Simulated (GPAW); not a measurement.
# NdMnIn (P-6m2) in GPAW: single point with PBE

Aim: the single point of NdMnIn with PBE.

All numbers are computed with GPAW 26.7.0; they aren't measurements. Logs are shortened: lines on timing, memory, paths and dates and some standing lists are left out, and cuts for length are marked. The log counts tension as positive stress, the text compression.

### Step 1. The structure

The structure is hexagonal, space group P-6m2 (No. 187). Conventional cell: a = 4.567 Å, b = 4.567 Å, c = 3.929 Å, α = 90.00°, β = 90.00°, γ = 120.00°. Around Nd (site symmetry -6m2) lie 6 Mn at 3.29 Å and 6 In at 3.29 Å. Around In (site symmetry -6m2) lie 3 Mn at 2.64 Å. Mn (site symmetry -6m2) has 3 In at 2.64 Å as nearest neighbours.

The cell comes from a database or a generator and needn't be the stable form of this composition.

### Step 2. Single point, PBE, collinear spin, ferromagnetic start

run.py reads:

```python
from ase.dft.bandgap import bandgap
from ase.io import read, write
from ase.units import GPa
from gpaw import GPAW, PW

atoms = read('POSCAR')
atoms.set_initial_magnetic_moments([3.0, 0.0, 4.0])

calc = GPAW(mode=PW(800),
            xc='PBE',
            kpts={'size': (7, 7, 7), 'gamma': True},
            occupations={'name': 'methfessel-paxton', 'order': 0, 'width': 0.05},
            nbands=39,
            convergence={'density': 1e-05, 'energy': 1e-05},
            maxiter=150,
            txt='gpaw.txt')
atoms.calc = calc
energy = atoms.get_potential_energy()
forces = atoms.get_forces()
stress = atoms.get_stress()
calc.write('gs.gpw')
write('result.traj', atoms)
print(f'Energy: {energy:.6f} eV')
print('Forces (eV/A):')
print(forces.round(4))
print('Stress (GPa):', (stress / GPa).round(3))
print('Moments:', calc.get_magnetic_moments().round(3))
print('Fermi level:', round(calc.get_fermi_level(), 4), 'eV')
print(f'Gap: {bandgap(calc)[0]:.4f} eV, direct: {bandgap(calc, direct=True)[0]:.4f} eV')
```

POSCAR reads:

```
NdMnIn
1.0
    4.5667701444      0.0000000000      0.0000000000
   -2.2833850722      3.9549389583      0.0000000000
    0.0000000000      0.0000000000      3.9294520000
Nd In Mn
1 1 1
Direct
    0.6666666667      0.3333333333      0.0000000000
    0.3333333333      0.6666666667      0.5000000000
    0.0000000000      0.0000000000      0.5000000000
```

Potentials or basis: GPAW PAW data sets (gpaw-data 1.2.1), pw.

Run with:

```sh
> OMP_NUM_THREADS=1 python run.py
```

gpaw.txt:

```text
__  _  _
 | _ |_)|_||  |
 |__||  | ||/\| - 26.7.0

Input parameters:
  mode=PW(ecut=800.0),
  convergence={'density': 1e-05, 'energy': 1e-05},
  kpts=MonkhorstPack(size=(7, 7, 7), gamma=True),
  maxiter=150,
  nbands=39,
  occupations=Occupations(name='methfessel-paxton', order=0, width=0.05),
  xc=XC(name='PBE')

Diagonalizing LCAO Hamiltonian
Converting LCAO to pw mode

         In
       Mn

             Nd

Atoms  # Å, Bohr magnetons
|   | symbol |         x |        y |        z |    initial magnetic moments |
|---|--------|-----------|----------|----------|-----------------------------|
| 0 |     Nd |  2.283385 | 1.318313 | 0.000000 | ( 0.0000,  0.0000,  3.0000) |
| 1 |     In | -0.000000 | 2.636626 | 1.964726 | ( 0.0000,  0.0000,  0.0000) |
| 2 |     Mn |  0.000000 | 0.000000 | 1.964726 | ( 0.0000,  0.0000,  4.0000) |

Unit cell  # Å
| periodic |         x |        y |        z |  lengths |     angles |
|----------|-----------|----------|----------|----------|------------|
|      yes |  4.566770 | 0.000000 | 0.000000 | 4.566770 |  90.000000 |
|      yes | -2.283385 | 3.954939 | 0.000000 | 4.566770 |  90.000000 |
|      yes |  0.000000 | 0.000000 | 3.929452 | 3.929452 | 120.000000 |

Number of symmetries: 12
Symmetry operations  # r_c * U_cc + t_c -> r_c
|    | kind |            matrix            |
|----|------|------------------------------|
|  0 |  σ   |  1, 1, 0,  0,-1, 0,  0, 0, 1 |
|  1 |  C2  |  1, 1, 0,  0,-1, 0,  0, 0,-1 |
|  2 |  E   |  1, 0, 0,  0, 1, 0,  0, 0, 1 |
|  3 |  σ   |  1, 0, 0,  0, 1, 0,  0, 0,-1 |
|  4 |  C3  |  0, 1, 0, -1,-1, 0,  0, 0, 1 |
|  5 |  S3  |  0, 1, 0, -1,-1, 0,  0, 0,-1 |
|  6 |  σ   |  0,-1, 0, -1, 0, 0,  0, 0, 1 |
|  7 |  C2  |  0,-1, 0, -1, 0, 0,  0, 0,-1 |
|  8 |  σ   | -1, 0, 0,  1, 1, 0,  0, 0, 1 |
|  9 |  C2  | -1, 0, 0,  1, 1, 0,  0, 0,-1 |
| 10 |  C3  | -1,-1, 0,  1, 0, 0,  0, 0, 1 |
| 11 |  S3  | -1,-1, 0,  1, 0, 0,  0, 0,-1 |

BZ-sampling:
  Number of BZ points: 343
  Number of IBZ points: 32

  Monkhorst-Pack size: [7, 7, 7]
  Monkhorst-Pack shift: [0, 0, 0]

K-points  # in reciprocal-cell coordinates
|     |                                coordinates |     weight |
|-----|--------------------------------------------|------------|
|   0 | (  0.00000000,   0.00000000,   0.00000000) | 0.00291545 |
|   1 | (  0.00000000,   0.00000000,   0.14285714) | 0.00583090 |
|   2 | (  0.00000000,   0.00000000,   0.28571429) | 0.00583090 |
|   3 | (  0.00000000,   0.00000000,   0.42857143) | 0.00583090 |
|   4 | (  0.14285714,   0.00000000,   0.00000000) | 0.01749271 |
|   5 | (  0.14285714,   0.00000000,   0.14285714) | 0.03498542 |
|   6 | (  0.14285714,   0.00000000,   0.28571429) | 0.03498542 |
|   7 | (  0.14285714,   0.00000000,   0.42857143) | 0.03498542 |
|   8 | (  0.28571429,  -0.14285714,   0.00000000) | 0.01749271 |
|   9 | (  0.28571429,  -0.14285714,   0.14285714) | 0.03498542 |
| ... |                                            |            |
|  31 | (  0.42857143,   0.42857143,   0.42857143) | 0.03498542 |

Plane wave coefficients: 3672
Cutoff: 800.0 eV

Spin-components: 2 (collinear spins)
Bands:           39
Projectors:      20
Spin-degeneracy: 1
[... 96 lines left out ...]
eigensolver:
  PPCG
  Converge bands: occupied
  niter=2

density mixing:
  MSR1-Mixer
  Pratt-step length: 0.05
  Maximum mixing coefficient: 0.75
  Old densities: 10
  SVD Regularization: 0.005
  Good broyden scale: 1.0
  Trust region scale: 1.0
  Backstep threshold: 4.0
  History deletion threshold: 6.0
  Fourier metric: weight=20.0, sigma=0.015

occupation numbers:
  Methfessel-Paxton:
    width: 0.0500  # eV
    order: 0

poisson solver:
  ecut: 6400.0  # eV

xc functional:
  name: PBE with 2 nearest neighbor stencil

convergence criteria:
- Maximum integral of absolute [dens]ity change: 1e-05 electrons / valence electron
- Maximum [total energy] change in last 3 cyles: 1e-05 eV / valence electron
- Maximum integral of absolute [eigenst]ate change: 4e-08 eV^2 / valence electron
maximum number of iterations: 150

SCF iterations
|iter     | |      energy | eigst |  dens |  magmom |
|---------|-|-------------|-------|-------|---------|
|iter:   1| |  -36.096528 | +0.22 |       |  +7.0251|
|iter:   2| |  -20.794619 | -1.07 | -0.48 |  +6.7377|
|iter:   3| |  -57.141336 | +0.26 | -0.64 |  +6.2246|
|iter:   4| |  -19.322659 | -0.81 | -0.19 |  +6.2080|
|iter:   5| |  -55.474655 | +0.04 | -0.63 |  +4.7586|
|iter:   6| |  -18.741920 | -0.64 | -0.21 |  +3.2015|
|iter:   7| |  -19.710718 | -1.32 | -0.82 |  +3.7865|
|iter:   8| |  -45.506721 | -0.22 | -0.73 |  +2.3118|
|iter:   9| |  -19.595592 | -0.90 | -0.29 |  +1.4416|
|iter:  10| |  -16.449990 | -1.00 | -0.84 |  +0.9486|
[... 55 further cycles ...]
|iter:  66| |  -16.636348c| -6.82 | -3.05 |  +3.5353|
|iter:  67| |  -16.636394c| -6.48 | -3.72 |  +3.5322|
|iter:  68| |  -16.636365c| -6.96 | -3.16 |  +3.5330|
|iter:  69| |  -16.636373c| -6.48 | -3.72 |  +3.5339|
|iter:  70| |  -16.636400c| -6.97 | -3.90 |  +3.5329|
|iter:  71| |  -16.636388c| -7.61c| -3.39 |  +3.5323|
|iter:  72| |  -16.636390c| -7.70c| -4.32 |  +3.5316|
|iter:  73| |  -16.636390c| -8.10c| -4.63 |  +3.5314|
|iter:  74| |  -16.636392c| -7.92c| -4.86 |  +3.5312|
|iter:  75| |  -16.636392c| -8.53c| -5.13c|  +3.5311|

Converged in 75 steps
Energy contributions relative to reference atoms: (reference = -453370.402259)

Energy contributions:
  Kinetic:         -35.238459
  Coulomb:          30.038870
  Zero:              2.462301
  External:          0.000000
  Xc:              -13.881910
  Entropy:          -0.034388
  Spinorbit:         0.000000
  ----------------------------
  Free energy:     -16.653586
  Extrapolated:    -16.636392

dipole moment: (-3.859836, -9.589092, -24.210961)  # |e|*Ang

Total magnetic moment: (0.000000, 0.000000, 3.531130)

Local magnetic moments
|        x |        y |         z |
|----------|----------|-----------|
| 0.000000 | 0.000000 |  0.080037 |  # Nd   0
| 0.000000 | 0.000000 | -0.038382 |  # In   1
| 0.000000 | 0.000000 |  3.458598 |  # Mn   2

Fermi level: 8.578
Eigenvalues  # (at kpt = [0.000, 0.000, 0.000])
| band index |      eig [eV] | occ [0-1] |      eig [eV] | occ [0-1] |
|------------|---------------|-----------|---------------|-----------|
|          0 |       -72.437 |     1.000 |       -68.659 |     1.000 |
|        ... |               |           |               |           |
|         13 |         1.037 |     1.000 |         1.154 |     1.000 |
|         14 |         5.594 |     1.000 |         7.305 |     1.000 |
|         15 |         5.594 |     1.000 |         7.305 |     1.000 |
|         16 |         5.797 |     1.000 |         7.417 |     1.000 |
|         17 |         6.167 |     1.000 |         8.468 |     0.999 |
|         18 |         6.167 |     1.000 |         8.566 |     0.630 |
[... 8 lines left out ...]
|         27 |         9.307 |     0.000 |         9.779 |     0.000 |
|         28 |         9.667 |     0.000 |        10.179 |     0.000 |
|        ... |               |           |               |           |
|         38 |        19.421 |     0.000 |        20.188 |     0.000 |

No gap
No difference between direct/indirect transitions

Forces  # eV/Ang
|       x |       y |       z |
|---------|---------|---------|
| 0.00000 | 0.00000 | 0.00000 |  # Nd   0
| 0.00000 | 0.00000 | 0.00000 |  # In   1
| 0.00000 | 0.00000 | 0.00000 |  # Mn   2

Stress tensor  # eV/Ang^3
|         x |         y |        z |
|-----------|-----------|----------|
| -0.033236 |  0.000000 | 0.000000 |
|  0.000000 | -0.033236 | 0.000000 |
|  0.000000 |  0.000000 | 0.004386 |

# Writing to gs.gpw (mode='')
```

stdout:

```text
Energy: -16.636392 eV
Forces (eV/A):
[[0. 0. 0.]
 [0. 0. 0.]
 [0. 0. 0.]]
Stress (GPa): [-5.325 -5.325  0.703  0.     0.     0.   ]
Moments: [ 0.08  -0.038  3.459]
Fermi level: 8.5777 eV
Gap: 0.0000 eV, direct: 0.0000 eV
```

It took 17 min on 1 thread of Intel Xeon Platinum 8375C at 2.90GHz (Ice Lake), shared host; peak memory 0.4 GiB.

What came out:

| Item | Value |
| --- | --- |
| Free energy | -16.6536 eV |
| Pressure | 3.3 GPa |
| Band gap on the k mesh | none (metal or under the smearing width) |
| Net moment | 3.53 μB per cell |
| Site moments | Nd +0.08; In -0.04; Mn +3.46 μB |

Levels at points of the mesh, in eV from the Fermi level:
Spin up:
| k point | band 20 | band 21 | band 22 | band 23 | band 24 | band 25 |
| --- | --- | --- | --- | --- | --- | --- |
| (0.00, 0.00, 0.00) | -0.16 | -0.01 | -0.01 | 0.01 | 0.11 | 0.11 |
Spin down:
| k point | band 16 | band 17 | band 18 | band 19 | band 20 | band 21 | band 22 | band 23 |
| --- | --- | --- | --- | --- | --- | --- | --- | --- |
| (0.00, 0.00, 0.00) | -1.27 | -1.16 | -0.11 | -0.01 | -0.01 | 0.20 | 0.20 | 0.50 |

Caveat: one-centre terms of the f shell are cut off; the magnetic or orbital state may not be the lowest; spin-orbit coupling is left out, which moves the levels of the heavy elements; without U or exact exchange the f levels are misplaced, which can close gaps and shift moments and volumes.
